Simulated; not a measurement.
# C4H4F4: a spread of methods and bases, part 2 of 2

Gaussian basis; the settings change from run to run.

## Step 7: HSE06/def2-mTZVPP

Set apart from the defaults: multiplicity 3, atoms shaken by 0.15 Å, the search for lower states set to off.

File in.yaml:

```yaml
crystal:
  periodic: [false, false, false]
  atoms:
    - {symbol: F, position_ang: [-0.144450, 1.863642, -0.371530]}
    - {symbol: C, position_ang: [0.904777, 1.105253, -0.093984]}
    - {symbol: C, position_ang: [0.880208, -0.367076, -0.140515]}
    - {symbol: C, position_ang: [-0.012960, -0.679528, 0.506573]}
    - {symbol: C, position_ang: [-1.560269, -0.500523, 0.029721]}
    - {symbol: F, position_ang: [-1.739177, -0.263386, -0.947360]}
    - {symbol: F, position_ang: [-1.725119, 0.444250, 0.932631]}
    - {symbol: F, position_ang: [-2.103924, -1.707544, 0.101025]}
    - {symbol: H, position_ang: [1.680259, 1.142264, -1.297326]}
    - {symbol: H, position_ang: [1.776026, 1.651912, 0.433009]}
    - {symbol: H, position_ang: [1.842359, -0.672750, 0.225347]}
    - {symbol: H, position_ang: [0.247786, -2.031359, 0.776805]}
basis:
  gaussian: {orbitals: def2-mTZVPP}
magnetization: {spin_polarized: true, initial_magnetization: 2}
hamiltonian: {xc: {name: HSE06}}
scf: {lower_state_search: off}
output: {forces: true}
```

The run is started by

```
$ dft run in.yaml --threads 4 --pin off --events-out ev --progress --plain --max-ram 11315MiB
```

Log:

```text
Functional definition: HSE06
  name "HSE06"
  cite "Heyd, Scuseria & Ernzerhof, J. Chem. Phys. 118, 8207 (2003) doi:10.1063/1.1564060"
  cite "Krukau, Vydrov, Izmaylov & Scuseria, J. Chem. Phys. 125, 224106 (2006) doi:10.1063/1.2404663"
  cite "Heyd & Scuseria, J. Chem. Phys. 120, 7274 (2004) doi:10.1063/1.1668634"
  cite "Ernzerhof & Perdew, J. Chem. Phys. 109, 3313 (1998) doi:10.1063/1.476928"
  cite "Perdew, Burke & Ernzerhof, Phys. Rev. Lett. 77, 3865 (1996) doi:10.1103/PhysRevLett.77.3865"
  parent pbe
  parameter a = 0.25
  parameter omega = 0.11/bohr
  # The whole range is PBE's own exchange, as in plane waves. The composition of these papers is wPBEh.
  exchange = pbe_x - a*pbe_x_sr(omega) + a*exact_x_sr(omega)
  correlation = pbe_c
these checks for a lower state are left out or cut short: stability, starts, cluster_reference, orbital_swaps, neighbouring_geometries, increment
1620 factors; their error is unknown
103 factors; integrals over basis functions are off by at most 2.5e-7 eV
mean field evaluation 1: about -15038.9776 eV, gradient 5.9e1 eV
mean field evaluation 2: about -15000.7947 eV, gradient 9.5e1 eV
mean field evaluation 4: about -15053.5497 eV, gradient 1.3e1 eV
mean field evaluation 8: about -15054.5022 eV, gradient 3.4e-1 eV
mean field evaluation 16: about -15054.5379 eV, gradient 3.4e-3 eV
mean field -15054.53791243 eV, -553.2440639495 hartree, gradient 7.8e-6 eV, S^2 2.012153; 0 other end points of the search recorded, 0 dependent functions left out
the calculation of the forces begins
reference -15054.53794383 eV, -553.2440651033 hartree; 33, 31 occupied and 159, 161 virtual orbitals, 1620 factors
Total energy: -15054.53794383 eV, -553.2440651033 hartree
Atom 0 at    -0.144450     1.863642    -0.371530 Å, force    -0.482109     0.080827     0.435784 eV/Å
Atom 1 at     0.904777     1.105253    -0.093984 Å, force     6.150944     1.911975    -3.510943 eV/Å
Atom 2 at     0.880208    -0.367076    -0.140515 Å, force    17.990608     8.057526   -12.759935 eV/Å
Atom 3 at    -0.012960    -0.679528     0.506573 Å, force   -18.791914   -13.087901    13.205331 eV/Å
Atom 4 at    -1.560269    -0.500523     0.029721 Å, force    12.238743   -10.660885    30.330662 eV/Å
Atom 5 at    -1.739177    -0.263386    -0.947360 Å, force    -6.347216    12.406442   -35.335784 eV/Å
Atom 6 at    -1.725119     0.444250     0.932631 Å, force    -4.040437     1.675922     1.924087 eV/Å
Atom 7 at    -2.103924    -1.707544     0.101025 Å, force    -2.710104    -3.250049     3.830160 eV/Å
Atom 8 at     1.680259     1.142264    -1.297326 Å, force    -1.742254    -0.049756     2.306919 eV/Å
Atom 9 at     1.776026     1.651912     0.433009 Å, force    -1.926955    -0.498667     0.199719 eV/Å
Atom 10 at     1.842359    -0.672750     0.225347 Å, force     1.123018    -0.234904    -1.101123 eV/Å
Atom 11 at     0.247786    -2.031359     0.776805 Å, force    -1.462324     3.649470     0.475122 eV/Å
Dipole moment:     0.428412     0.207496    -0.197154 e Å
Checks for a lower state left out: stability, starts, cluster_reference, orbital_swaps, neighbouring_geometries, increment
```

Wall time 6.5 s (4 threads of Arm Neoverse V2, shared host); peak memory 0.73 GiB.

Largest force 37.985 eV/Å, dipole 2.47 D, ⟨S²⟩ 2.012.

## Step 8: BHLYP/def2-mTZVPP

This run has multiplicity 3, D3(BJ) dispersion.

File in.yaml:

```yaml
crystal:
  periodic: [false, false, false]
  atoms:
    - {symbol: F, position_ang: [-0.062215, 1.789126, -0.640460]}
    - {symbol: C, position_ang: [1.134577, 1.175244, -0.393606]}
    - {symbol: C, position_ang: [1.015182, -0.218900, 0.100360]}
    - {symbol: C, position_ang: [-0.049874, -0.968968, 0.344828]}
    - {symbol: C, position_ang: [-1.495764, -0.601622, 0.183812]}
    - {symbol: F, position_ang: [-1.824854, -0.301584, -1.076660]}
    - {symbol: F, position_ang: [-1.866555, 0.425140, 0.955343]}
    - {symbol: F, position_ang: [-2.255667, -1.651278, 0.543581]}
    - {symbol: H, position_ang: [1.721667, 1.178878, -1.320917]}
    - {symbol: H, position_ang: [1.682559, 1.772843, 0.346154]}
    - {symbol: H, position_ang: [1.986207, -0.674554, 0.283377]}
    - {symbol: H, position_ang: [0.091638, -1.979526, 0.708088]}
basis:
  gaussian: {orbitals: def2-mTZVPP}
magnetization: {spin_polarized: true, initial_magnetization: 2}
hamiltonian: {xc: {name: BHLYP}, dispersion: d3bj}
output: {forces: true}
```

Launched as before.

Log, shortened:

```text
Functional definition: BHLYP
  name "BHLYP"
  cite "Becke, J. Chem. Phys. 98, 1372 (1993) doi:10.1063/1.464304"
  cite "Becke, Phys. Rev. A 38, 3098 (1988) doi:10.1103/PhysRevA.38.3098"
  cite "Lee, Yang & Parr, Phys. Rev. B 37, 785 (1988) doi:10.1103/PhysRevB.37.785"
[...]
1727 factors; integrals over basis functions are off by at most 1.0e-3 eV
[...]
mean field -15075.31022985 eV, -554.0074325348 hartree, gradient 5.6e-5 eV, S^2 2.008958; 0 other end points of the search recorded, 0 dependent functions left out
[...]
reference -15075.31038528 eV, -554.0074382467 hartree; 33, 31 occupied and 159, 161 virtual orbitals, 1727 factors
Total energy: -15075.60927527 eV, -554.0184222511 hartree
Atom 0 at    -0.062215     1.789126    -0.640460 Å, force     0.026815    -0.075783     0.027389 eV/Å
Atom 1 at     1.134577     1.175244    -0.393606 Å, force     0.308480    -0.327060     0.124357 eV/Å
Atom 2 at     1.015182    -0.218900     0.100360 Å, force     8.358418     5.563907    -1.807328 eV/Å
Atom 3 at    -0.049874    -0.968968     0.344828 Å, force    -8.720047    -5.678069     1.838490 eV/Å
Atom 4 at    -1.495764    -0.601622     0.183812 Å, force     0.590169    -0.692076     0.259201 eV/Å
Atom 5 at    -1.824854    -0.301584    -1.076660 Å, force     0.020274     0.105591     0.170747 eV/Å
Atom 6 at    -1.866555     0.425140     0.955343 Å, force     0.027724    -0.025587    -0.197030 eV/Å
Atom 7 at    -2.255667    -1.651278     0.543581 Å, force     0.177254     0.345583    -0.120348 eV/Å
Atom 8 at     1.721667     1.178878    -1.320917 Å, force    -0.143456     0.166470     0.131213 eV/Å
Atom 9 at     1.682559     1.772843     0.346154 Å, force    -0.136462     0.045834    -0.212501 eV/Å
Atom 10 at     1.986207    -0.674554     0.283377 Å, force    -0.303548     0.262310    -0.099300 eV/Å
Atom 11 at     0.091638    -1.979526     0.708088 Å, force    -0.205621     0.308881    -0.114891 eV/Å
Dipole moment:     0.851514    -0.197907     0.089273 e Å
```

Wall time 7 s (4 threads of Arm Neoverse V2, shared host); peak memory 0.76 GiB.

Largest force 10.567 eV/Å, dipole 4.22 D, ⟨S²⟩ 2.009.

## Step 9: RPBE/x2c-TZVPPall

This run has atoms shaken by 0.08 Å, a point charge of -1.00 e beside it, D4 dispersion.

File in.yaml:

```yaml
crystal:
  periodic: [false, false, false]
  atoms:
    - {symbol: F, position_ang: [-0.032204, 1.680816, -0.703745]}
    - {symbol: C, position_ang: [1.011527, 1.227567, -0.349037]}
    - {symbol: C, position_ang: [0.969407, -0.134415, 0.073205]}
    - {symbol: C, position_ang: [-0.028131, -0.966950, 0.265783]}
    - {symbol: C, position_ang: [-1.477397, -0.662785, 0.158259]}
    - {symbol: F, position_ang: [-1.810868, -0.338227, -0.948630]}
    - {symbol: F, position_ang: [-1.833472, 0.458139, 0.851647]}
    - {symbol: F, position_ang: [-2.196902, -1.595017, 0.519358]}
    - {symbol: H, position_ang: [1.781431, 1.206846, -1.362878]}
    - {symbol: H, position_ang: [1.617534, 1.718382, 0.308167]}
    - {symbol: H, position_ang: [2.005120, -0.644582, 0.196053]}
    - {symbol: H, position_ang: [0.172389, -2.068041, 0.786273]}
basis:
  gaussian: {orbitals: x2c-TZVPPall, point_charges: [{charge: -1.00, position_ang: [5.797, -0.868, -0.919]}]}
hamiltonian: {xc: {name: RPBE}, dispersion: d4}
output: {forces: true}
```

The command is unchanged.

Log, shortened:

```text
Functional definition: RPBE
  name "RPBE"
  cite "Hammer, Hansen & Nørskov, Phys. Rev. B 59, 7413 (1999) doi:10.1103/PhysRevB.59.7413"
  cite "Perdew, Burke & Ernzerhof, Phys. Rev. Lett. 77, 3865 (1996) doi:10.1103/PhysRevLett.77.3865"
[...]
1580 factors; their error is unknown
[...]
mean field -15093.58179744 eV, -554.6789002588 hartree, gradient 1.8e-5 eV, S^2 0.000000; 0 other end points of the search recorded, 0 dependent functions left out
[...]
reference -15093.58183560 eV, -554.6789016609 hartree; 32, 32 occupied and 272, 272 virtual orbitals, 1580 factors
Total energy: -15094.57913789 eV, -554.7155518441 hartree
Relativity: scalar
Atom 0 at    -0.032204     1.680816    -0.703745 Å, force   -10.135668     5.479926    -2.718784 eV/Å
Atom 1 at     1.011527     1.227567    -0.349037 Å, force     9.641473    -5.109483    -2.649684 eV/Å
Atom 2 at     0.969407    -0.134415     0.073205 Å, force     3.380769    -2.983157     0.621398 eV/Å
Atom 3 at    -0.028131    -0.966950     0.265783 Å, force    -0.075287    -3.774551     2.502034 eV/Å
Atom 4 at    -1.477397    -0.662785     0.158259 Å, force     5.472124     2.572000     4.403133 eV/Å
Atom 5 at    -1.810868    -0.338227    -0.948630 Å, force    -2.420764     2.106607   -10.970349 eV/Å
Atom 6 at    -1.833472     0.458139     0.851647 Å, force    -0.293061     1.671107     2.936682 eV/Å
Atom 7 at    -2.196902    -1.595017     0.519358 Å, force    -4.233657    -6.122197     3.135321 eV/Å
Atom 8 at     1.781431     1.206846    -1.362878 Å, force    -1.073532    -0.110004     1.963380 eV/Å
Atom 9 at     1.617534     1.718382     0.308167 Å, force     1.534817     2.375007     2.381617 eV/Å
Atom 10 at     2.005120    -0.644582     0.196053 Å, force    -1.340068     1.164034    -0.046547 eV/Å
Atom 11 at     0.172389    -2.068041     0.786273 Å, force    -0.346732     2.703071    -1.592995 eV/Å
Dipole moment:     0.799352    -0.063234    -0.045603 e Å
```

Run time: 4.6 s. Hardware: 4 threads of Arm Neoverse V2, shared host.

Largest force 11.839 eV/Å, dipole 3.86 D.

## Step 10: The runs in one table

| level | charge | multiplicity | geometry | functions | energy (eV) | time |
| --- | --- | --- | --- | --- | --- | --- |
| RPA/def2-TZVPP | 0 | 1 | relaxed | 304 | -15075.862 | 21 s |
| B3LYP5/def2-TZVPP | 0 | 1 | relaxed | 304 | -15080.049 | 7.5 s |
| revPBE0/def2-TZVP | -1 | 2 | scaled | 272 | -15067.471 | 1.9 min |
| revPBE/def2-SVP | 0 | 1 | relaxed | 132 | -15073.929 | 1.4 s |
| r2SCAN50/aug-cc-pVDZ | 0 | 1 | shaken | 220 | -15071.234 | 29 s |
| HSE06/def2-mTZVPP | 0 | 3 | shaken | 192 | -15054.538 | 6.5 s |
| BHLYP/def2-mTZVPP | 0 | 3 | relaxed | 192 | -15075.609 | 7 s |
| RPBE/x2c-TZVPPall | 0 | 1 | shaken, point charge | 304 | -15094.579 | 4.6 s |

## Step 11: Results

What follows sums up all 2 parts.

| quantity | value |
| --- | --- |
| runs | 8 |
| quickest | revPBE/def2-SVP, 1.4 s |
| slowest | revPBE0/def2-TZVP, 1.9 min |
| spread of total energies, same state and geometry | 6.1 eV |

**Reading.** revPBE0/def2-TZVP took 83 times as long as revPBE/def2-SVP. The jobs differ in tasks and options as well as level. The totals spread over 6 eV; they can't be compared across methods or bases. At the PBE0-D4/def2-TZVP geometry and in the same state, runs without warnings or point charges leave forces up to 0.49 eV/Å (B3LYP5/def2-TZVPP).
